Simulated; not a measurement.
Geometry optimisation, DFT PBE, scalar-relativistic, plane waves, PAW.

The input (input.yaml):

```yaml
crystal:
  lattice:
    - [0.0, 4.144, 4.144]
    - [4.144, 0.0, 4.144]
    - [4.144, 4.144, 0.0]
  atoms:
    - { symbol: Mg, position: [0.0, 0.0, 0.0] }
    - { symbol: O, position: [0.25, 0.25, 0.25] }
    - { symbol: Mg, position: [0.0, 0.0, 0.5] }
    - { symbol: O, position: [0.25, 0.25, 0.75] }
    - { symbol: Mg, position: [0.0, 0.5, 0.0] }
    - { symbol: O, position: [0.25, 0.75, 0.25] }
    - { symbol: Mg, position: [0.0, 0.5, 0.5] }
    - { symbol: O, position: [0.25, 0.75, 0.75] }
    - { symbol: Mg, position: [0.5, 0.0, 0.0] }
    - { symbol: O, position: [0.75, 0.25, 0.25] }
    - { symbol: Mg, position: [0.5, 0.0, 0.5] }
    - { symbol: O, position: [0.75, 0.25, 0.75] }
    - { symbol: Mg, position: [0.5, 0.5, 0.0] }
    - { symbol: O, position: [0.75, 0.75, 0.25] }
    - { symbol: Mg, position: [0.5, 0.5, 0.5] }
    - { symbol: O, position: [0.75, 0.75, 0.75] }
    - { symbol: Co, position: [0.1153062, 0.1245531, 0.6425982], spin: 1.0 }
magnetization:
  spin_polarized: true
basis:
  ecutwfc: 420.0
kpoints:
  mp_grid: { grid: [2, 2, 2] }
hamiltonian:
  xc: pbe
  pseudopotentials: { kind: paw, paw: { folder: soft_1 } }
scf:
  occupations: { method: fermi_dirac, width: 0.02 }
  lower_state_search: "off"
relax:
  f_tol: 0.08
  max_steps: 25
  adjacent_minimum: "off"
```

Run as:

```bash
$ dft run input.yaml --threads 2 --pin off --max-ram 5120MiB --backend cpu --events-out ev --progress --plain --runs-dir out
```

Where does it end, and by what steps?

The forces met the threshold. No Hubbard correction was used and the magnetic state wasn't searched. Limits of this set-up: coarse k mesh, a small cell, in which the defect meets its images, a typed lattice constant that wasn't relaxed here. After 9 steps the energy has fallen by 6.887 eV; Mg1 moved furthest, 0.66 Å.

| step | energy less start (eV) | largest force component (eV/Å) | accepted |
| --- | --- | --- | --- |
| 0 | 0.0000 | 7.557 | yes |
| 1 | -4.1865 | 3.940 | yes |
| 2 | -5.8734 | 1.741 | yes |
| 3 | -6.4796 | 1.277 | yes |
| 4 | -6.5971 | 1.385 | yes |
| 5 | -6.8345 | 1.209 | yes |
| 6 | -6.6543 | 1.583 | no |
| 7 | -6.8740 | 0.452 | yes |
| 8 | -6.8859 | 0.081 | yes |
| 9 | -6.8867 | 0.014 | yes |

```xyz
17
Lattice="0.0000 4.1440 4.1440 4.1440 0.0000 4.1440 4.1440 4.1440 0.0000" Properties=species:S:1:pos:R:3
Mg 0.374 0.394 -0.372
O 1.980 2.010 2.166
Mg 1.959 2.017 0.064
O 4.094 4.192 2.200
Mg 1.991 -0.031 2.155
O 4.088 2.138 4.201
Mg 4.083 2.015 2.185
O 6.089 4.193 4.197
Mg -0.068 2.057 2.148
O 2.137 4.140 4.178
Mg 2.071 4.120 2.074
O 4.221 5.931 4.069
Mg 1.998 2.057 4.214
O 4.112 4.140 6.152
Mg 4.113 4.085 4.176
O 6.123 6.178 6.310
Co 3.542 3.232 0.605
```

Whether the end is a true minimum wasn't checked by a vibrational analysis.

Run time: 51 s on 2 threads of Intel(R) Xeon(R) Platinum 8488C (Sapphire Rapids), on a shared host, peak memory 0.58 GiB.
